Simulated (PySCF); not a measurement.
**PhOCF2H: NMR shifts**

Aim: predict the NMR shifts of PhOCF2H (`FC(F)Oc1ccccc1`).

Computed with PySCF 2.14.0, with density-fitted response routines of our own, on a single molecule in the gas phase. Atoms count from 0, in the outputs and in this text.

## 1. The starting structure

16 atoms, charge 0, multiplicity 1; geometry from: GFN2-xTB.

Bonds of the start (Å): F0–C1 1.34, C1–F2 1.36, C1–O3 1.34, O3–C4 1.39, C4–C5 1.39, C5–C6 1.38, C6–C7 1.39, C7–C8 1.38, C8–C9 1.39, C9–C4 1.39, C1–H10 1.11, C5–H11 1.08, C6–H12 1.08, C7–H13 1.08, C8–H14 1.08, C9–H15 1.08.

## 2. Shielding tensors: PBE0/pcSseg-1

The job: settings as JSON, then the geometry in Å.

```
{"job": {"kind": "nmr", "xc": "PBE0", "basis": "pcSseg-1"}, "charge": 0, "multiplicity": 1}
F      3.671634     0.426949     1.017370
C      2.612068    -0.115353     0.400568
F      3.046209    -0.460861    -0.842087
O      1.636514     0.809004     0.362054
C      0.329587     0.398890     0.120132
C     -0.661974     1.305790     0.474202
C     -1.988299     0.988250     0.255752
C     -2.329889    -0.229937    -0.310297
C     -1.336980    -1.122814    -0.668186
C     -0.000727    -0.815824    -0.459784
H      2.343143    -1.054150     0.923932
H     -0.370836     2.246786     0.911741
H     -2.758150     1.692601     0.531150
H     -3.366559    -0.478653    -0.477276
H     -1.594827    -2.068023    -1.121034
H      0.761487    -1.513710    -0.770601
```

Method: GIAO PBE0/pcSseg-1 NMR shielding, non-relativistic, gas phase.

Predict these results of the whole session: ¹³C shifts against TMS (PBE0/pcSseg-1, means over atoms taken as alike); ¹H shifts against TMS (PBE0/pcSseg-1, means over atoms taken as alike); ¹⁹F shifts against CFCl3 (PBE0/pcSseg-1, means over atoms taken as alike); ¹⁷O shifts against H2O (PBE0/pcSseg-1).

**Answer**, as computed:

| quantity | value |
| --- | --- |
| ¹³C shifts against TMS (PBE0/pcSseg-1, means over atoms taken as alike) | 160.6, 135.7, 129.5, 123.0, 121.4 ppm |
| ¹H shifts against TMS (PBE0/pcSseg-1, means over atoms taken as alike) | 7.72, 7.46, 7.34, 6.75 ppm |
| ¹⁹F shifts against CFCl3 (PBE0/pcSseg-1, means over atoms taken as alike) | -97.1 ppm |
| ¹⁷O shifts against H2O (PBE0/pcSseg-1) | 176.5 ppm |
| measured, and computed on the same scale | F0 δ -76.0, -97.1 ppm |

In words: The one measured ¹⁹F shift is missed by -21.1 ppm (computed less measured, unscaled). Vibration, temperature and solvent are missing from the calculation, and it holds one conformer, so part of the miss against the measured shifts is not the functional's. NICS(1)zz of -28 ppm above the planar ring from C4 marks a diatropic (aromatic) ring current.

**Sources of the measured values.**

G. Saielli, R. Bini, A. Bagno, Computational 19F NMR. 2. Organic compounds, RSC Adv. 2014, ESI (exp. from Berger-Braun-Kalinowski 1994 and Everett 1995) reports: ¹⁹F shift of F0, F2 against CFCl3 (phase not stated) -76 ppm.

Run time: the PBE0/pcSseg-1 NMR shielding run behind this (16 atoms in its input) took 40 s (wall time) on one thread (processor not recorded).
